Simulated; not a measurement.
# O interstitial in ZnSe2, part 3 of 4

A defect calculation: O interstitial in ZnSe2, supercell of 48 sites, in the charges 0, -1, -2.

DFT PBE, scalar-relativistic, plane waves, PAW.

**10. The log goes on: O interstitial, charge -1, atoms relaxed at the host's cell**

The log, continued:

```text
--- Forces (eV/Å), atoms counted from 1 ---
  atom   1  Zn    -0.00086506     0.00256327     0.00142698
  atom   2  Zn    -0.00161263    -0.00132108    -0.00658966
  atom   3  Zn     0.00237078    -0.00518102     0.00451475
  atom   4  Zn    -0.00026541    -0.00258732     0.00085559
  atom   5  Zn     0.00244882    -0.00132823     0.00716101
  atom   6  Zn     0.00080254    -0.00252761    -0.00175957
  atom   7  Zn    -0.00020793     0.00255300    -0.00483358
  atom   8  Zn    -0.00023586     0.00087677    -0.00788868
  atom   9  Zn     0.00232125    -0.00059783     0.00194352
  atom  10  Zn    -0.00649025     0.00325822    -0.00352393
  atom  11  Zn     0.00339554    -0.00577365     0.00282615
  atom  12  Zn    -0.00172403    -0.00927381     0.00270044
  atom  13  Zn     0.00118676     0.00306213     0.00134715
  atom  14  Zn     0.00538390     0.00409884     0.00126091
  atom  15  Zn    -0.00472372    -0.00413315    -0.00034086
  atom  16  Zn     0.00122061    -0.00051523     0.00214658
  atom  17  Se    -0.00160737     0.00003374     0.00008724
  atom  18  Se    -0.00035931     0.00266323    -0.00002342
  atom  19  Se    -0.00189147    -0.00208487     0.00253912
  atom  20  Se    -0.00385323    -0.00124335     0.00410304
  atom  21  Se     0.00067103    -0.00068929    -0.00258987
  atom  22  Se     0.00486356     0.00212963    -0.00448332
  atom  23  Se    -0.00094827     0.00005635    -0.00346148
  atom  24  Se    -0.01916796     0.01270724    -0.00208695
  atom  25  Se    -0.00006013    -0.00293416    -0.00166497
  atom  26  Se    -0.00309087     0.00176623     0.00278711
  atom  27  Se     0.00014928    -0.00596696     0.00328184
  atom  28  Se    -0.00014692    -0.00170043     0.00116687
  atom  29  Se    -0.00287875    -0.00194280    -0.00057296
  atom  30  Se     0.00049062    -0.00325190     0.00167998
  atom  31  Se     0.00152863     0.00285153     0.00198355
  atom  32  Se     0.00258276     0.00028333    -0.00114511
  atom  33  Se     0.00111286     0.00054100    -0.00255531
  atom  34  Se     0.00023877     0.00238926     0.00035998
  atom  35  Se     0.00466137     0.00221224    -0.00003027
  atom  36  Se     0.00057904     0.00072315     0.00092777
  atom  37  Se    -0.00084319    -0.00073634     0.00064900
  atom  38  Se     0.00308733    -0.00633391     0.00087885
  atom  39  Se    -0.00101388     0.00029282     0.00330441
  atom  40  Se    -0.00563363     0.00307758     0.00314708
  atom  41  Se     0.00207355     0.00269921     0.00213188
  atom  42  Se    -0.00168375     0.00029841    -0.00194007
  atom  43  Se    -0.00032611     0.00370036    -0.00142598
  atom  44  Se     0.00110266     0.00241809    -0.00237168
  atom  45  Se     0.00431673     0.00404944     0.00338744
  atom  46  Se     0.00141313     0.00307930     0.00278800
  atom  47  Se     0.00071197    -0.00105502    -0.00393124
  atom  48  Se    -0.00184349    -0.00037345    -0.00208384
  atom  49  O      0.01272686    -0.00286343    -0.00604400
  max |Σ_I F_I| component: 3.95e-5 eV/Å
--- Charged-cell corrections in eV (Makov–Payne, q = -1.000 e, ε = 25.634) ---
  F (periodic)     = -228686.055647  (uncorrected; the corrections below are reported, never added to it)
  E_corr1          = +0.080308  (monopole, q²α_M/2εL)
  F Makov-Payne    = -228685.975339  (F + E_corr1; no measured alignment; for a localised charge, not one spread in a band: unchecked)
  no potential alignment in this run, which stands beside a crystal: run the host's input off dft write-host-input, and read the two finished runs by dft place-levels (neither reads a slab, a wire or a sheet, whose cell leaves a vacuum)
--- Band table (eV; the first three rows and the last of 8) ---
[... 1 line left out ...]
[... 3 lines left out ...]
--- Relaxed structure (4 steps of the walk, 4 accepted, 0 SCFs on fresh bases) ---
  F+E_penalty+E_count = -228686.05564658 eV   max|allowed force component| = 1.917e-2 eV/Å
  atoms:
    - { symbol: Zn, position: [0.7466115456780247, 0.7512917704412154, 0.4975552248557407] }
    - { symbol: Zn, position: [0.24252351764172964, 0.24790353967825762, 0.4933287153323809] }
    - { symbol: Zn, position: [0.24537840711863468, 0.7350456526608569, -0.012881141182775252] }
    - { symbol: Zn, position: [0.7550403786821225, 0.2613528069935152, 0.010277557689938377] }
    - { symbol: Zn, position: [0.24805930229942497, 0.4986677791749381, 0.24230163433881804] }
    - { symbol: Zn, position: [0.7520187885275118, 0.00564284511144969, 0.25438893631257575] }
    - { symbol: Zn, position: [0.7477755063176772, 0.5004130079293638, 0.7521086930724865] }
    - { symbol: Zn, position: [0.255683773889842, 0.010419089308847912, 0.7581232280879697] }
    - { symbol: Zn, position: [0.5008722911039739, 0.7493156834849241, 0.7483460142337556] }
    - { symbol: Zn, position: [0.0026288271324923784, 0.256536769548492, 0.7499408616163926] }
    - { symbol: Zn, position: [0.006182580463061138, 0.7531330222712205, 0.2599152607227222] }
    - { symbol: Zn, position: [0.5172001635874328, 0.26668660730123617, 0.2604909779768295] }
    - { symbol: Zn, position: [0.5062022006505916, 0.004437856966338501, 0.5120851026449253] }
    - { symbol: Zn, position: [0.005583992960093351, 0.504188106664882, 0.5049057933266844] }
    - { symbol: Zn, position: [-0.03767583376810571, -0.029949481842476568, -0.03238488523297287] }
    - { symbol: Zn, position: [0.5017445318777215, 0.5011347406854456, -0.00046261652317572833] }
    - { symbol: Se, position: [0.6468174622156425, 0.2563888504156056, 0.5074264661789837] }
    - { symbol: Se, position: [0.145586160781258, 0.7535812442164705, 0.5063778648452972] }
    - { symbol: Se, position: [0.140074949357646, 0.2638865446173363, -0.009181460839725361] }
    - { symbol: Se, position: [0.6403853322846741, 0.7523898057639885, -5.527074022834699e-5] }
    - { symbol: Se, position: [0.25406784880433453, 0.503800142789872, 0.6397267645187187] }
    - { symbol: Se, position: [0.7505844416601681, 0.0017669841037021433, 0.6410364747913059] }
    - { symbol: Se, position: [0.7534407915574974, 0.506650591291857, 0.14482184806854548] }
    - { symbol: Se, position: [0.28352117056696646, 0.0015437245241951211, 0.16677119054048048] }
    - { symbol: Se, position: [0.49983332083147586, 0.6445279301388434, 0.2494134646697782] }
    - { symbol: Se, position: [-0.009073983191850134, 0.14169731947759961, 0.2521524650367085] }
    - { symbol: Se, position: [-0.0018971072277059117, 0.6431994305323337, 0.7489093300198163] }
    - { symbol: Se, position: [0.5054461124893102, 0.14738105778159635, 0.7585568183398514] }
    - { symbol: Se, position: [0.6059257894324966, 0.6056318779879302, 0.6041340218673119] }
    - { symbol: Se, position: [0.1118078957905124, 0.11174882218596396, 0.6094793221071659] }
    - { symbol: Se, position: [0.10983181645030868, 0.6140776325805084, 0.11043663410162455] }
    - { symbol: Se, position: [0.6116428814605961, 0.1151627844866186, 0.11128452006430034] }
    - { symbol: Se, position: [0.35967706896831864, 0.7500510713850886, 0.5006153686669392] }
    - { symbol: Se, position: [0.862719264465627, 0.2544312946922515, 0.5070013490307579] }
    - { symbol: Se, position: [0.8572762044499121, 0.746084605439966, 0.0004165861267756907] }
    - { symbol: Se, position: [0.360007471897124, 0.258665616668307, 0.002651452698110908] }
    - { symbol: Se, position: [0.7563801282958356, 0.5077417568622831, 0.3633166613943307] }
    - { symbol: Se, position: [0.25602644736957547, 0.0006276213091921112, 0.3754887867592075] }
    - { symbol: Se, position: [0.252948131088777, 0.5009923693596323, 0.855659298436498] }
    - { symbol: Se, position: [0.7454073251447555, 0.0017014971830649345, 0.8582888836507775] }
    - { symbol: Se, position: [0.49912669545093136, 0.36030149414610757, 0.75009983700558] }
    - { symbol: Se, position: [-0.003392308072172147, 0.859488918283974, 0.7415804895914246] }
    - { symbol: Se, position: [0.0021854556684369197, 0.36355985702065063, 0.25540654603689183] }
    - { symbol: Se, position: [0.5049364647654636, 0.8671820175777663, 0.25494317910386116] }
    - { symbol: Se, position: [0.387676845084303, 0.3868127418835894, 0.38510906704787473] }
    - { symbol: Se, position: [0.8920922777194298, 0.8931743172255384, 0.3908279101622878] }
    - { symbol: Se, position: [0.8906647821582185, 0.3935826308829483, 0.8949132544609787] }
    - { symbol: Se, position: [0.38956510227097796, 0.8952427497051724, 0.8937788729912863] }
    - { symbol: O, position: [0.17502064304892773, 0.07713347250154018, 0.10914407469418781] }
--- Löwdin populations: 49 sites ---
  site symbol       q [e]    m [muB]
     0     Zn     10.7944    -0.0000
     1     Zn     10.8073    -0.0000
     2     Zn     10.8170    -0.0000
     3     Zn     10.7992     0.0000
     4     Zn     10.8078    -0.0000
     5     Zn     10.8001    -0.0000
     6     Zn     10.8004    -0.0000
     7     Zn     10.7991     0.0000
     8     Zn     10.7993     0.0000
     9     Zn     10.7912    -0.0000
    10     Zn     10.7980    -0.0000
    11     Zn     10.8154    -0.0000
    12     Zn     10.7992     0.0000
    13     Zn     10.8034    -0.0000
    14     Zn     10.7259     0.0000
    15     Zn     10.7947     0.0000
    16     Se     16.4982     0.0000
    17     Se     16.4946    -0.0000
    18     Se     16.4529     0.0000
    19     Se     16.5004    -0.0000
    20     Se     16.4999    -0.0000
    21     Se     16.5019     0.0000
    22     Se     16.4939    -0.0000
    23     Se     15.6782     0.0000
    24     Se     16.5029     0.0000
    25     Se     16.4727     0.0000
    26     Se     16.5111     0.0000
    27     Se     16.5011     0.0000
    28     Se     16.5214     0.0000
    29     Se     16.5068    -0.0000
    30     Se     16.5050     0.0000
    31     Se     16.5099    -0.0000
    32     Se     16.4942     0.0000
    33     Se     16.4851    -0.0000
    34     Se     16.5125     0.0000
    35     Se     16.4883    -0.0000
    36     Se     16.4955     0.0000
    37     Se     16.5420     0.0000
    38     Se     16.4955     0.0000
    39     Se     16.4904    -0.0000
    40     Se     16.5016     0.0000
    41     Se     16.5106    -0.0000
    42     Se     16.4945    -0.0000
    43     Se     16.5015     0.0000
    44     Se     16.4641    -0.0000
    45     Se     16.5111     0.0000
    46     Se     16.5061    -0.0000
    47     Se     16.5108    -0.0000
    48      O      6.8403    -0.0000
  spilling = 0.005981 (of n_electrons = 711.000000)
```

Wall time 22 min (4 threads of Arm Neoverse V1, shared host); peak memory 7.9 GiB.

Step by step:

| step | energy from step 1 (eV/cell) | largest force component (eV/Å) |
| --- | --- | --- |
| 1 | 0.0000 | 0.1509 |
| 2 | -0.0156 | 0.0567 |
| 3 | -0.0198 | 0.0263 |
| 4 | -0.0202 | 0.0192 |

Step 1 is the start.

Largest move: Se42, 0.02 Å.

For the maps the cell is shifted so that the defect's site lies at its middle.

Density in a lattice plane of the grid's cell (edges 11.02 and 11.02 Å, at 0.502 of the third edge), which holds Se and O.

Ten even steps from '0' (0.03 e/Å³) to '9' (27.73 e/Å³):
```
012000000000000000000000
032000000000000000000000
000000000000000000000000
000000000000000000000000
000000000000000000000000
000000000000000000000000
000000000000000000000000
000000000000000000000001
000000000000100000000097
000000000001200000000020
000000000000000000000000
000000000000001000000000
000000000000000000000000
000000000000000000000000
000000000000000000000000
000000000000000000000000
000000000000000000000000
000000000001000000000000
000000000097000000000000
000000000030000000000000
```
Columns run along the first of these edges and rows up along the second, over one cell in 24 and 20 even steps from the bottom left corner. Atoms in the plane (fractional): Se at (0.43, 0.04), Se at (0.93, 0.54), O at (0.50, 0.51).

ELF in the same plane.

Ten even steps from ' ' (0.03) to '@' (0.88):
```
@@##**%%##..  ::++##%%%%==..  ..--++++--......##
@@++##@@**      ..----::......    ..........--%%
%%@@@@##::            ..::====..  ..--==::  --##
####==......::::..  ..==##%%**::::**%%%%==    ==
..........--****--  ::##%%%%++::++%%@@%%==      
::......::++##++..  --##%%++::::##@@@@**::    ..
%%++::..::--::..    ..--..    ..++##++::..==##%%
@@%%::      ....        --++::  ........++@@%%%%
@@%%::    --++++::  ..##@@@@**        --%%%%::--
@@++    --##%%++..  **%%::%%====++::  --####++%%
++..  ..==**++::....##%%##****%%##::  ::++##%%%%
......  ........    ::--++####@@##..    ..----::
::----      ::--..    --%%@@@@%%--            ..
##%%**::..++%%##==    ==%%@@##--..::----::  ..==
@@%%**::++%%@@%%==      ..::......==##**--  ::##
%%##==::**@@@@##::    ..::......::++##++..  ==%%
##==..::++##++::..==##%%%%++::..::--::..    --**
..      ..::....++@@%%%%@@%%::      ......  ..::
..--==--::..  --%%%%::--@@%%::    ::++++--......
##@@%%%%**..  --####++%%@@++    --**##**::....::
```
Columns run along the first of these edges and rows up along the second, over one cell in 24 and 20 even steps from the bottom left corner. Atoms in the plane (fractional): Se at (0.43, 0.04), Se at (0.93, 0.54), O at (0.50, 0.51).

Both are smooth fields of the valence electrons: close to the nuclei they are not physical.

The highest ELF values outside the cores: 0.91 in the shell around Se, 0.9 Å from Se; 0.88 beside O, off the lines to its neighbours, 0.6 Å from O; 0.87 on the Se–Zn line, 0.9 Å from Se.

(Part 3 of 4 ends here.)
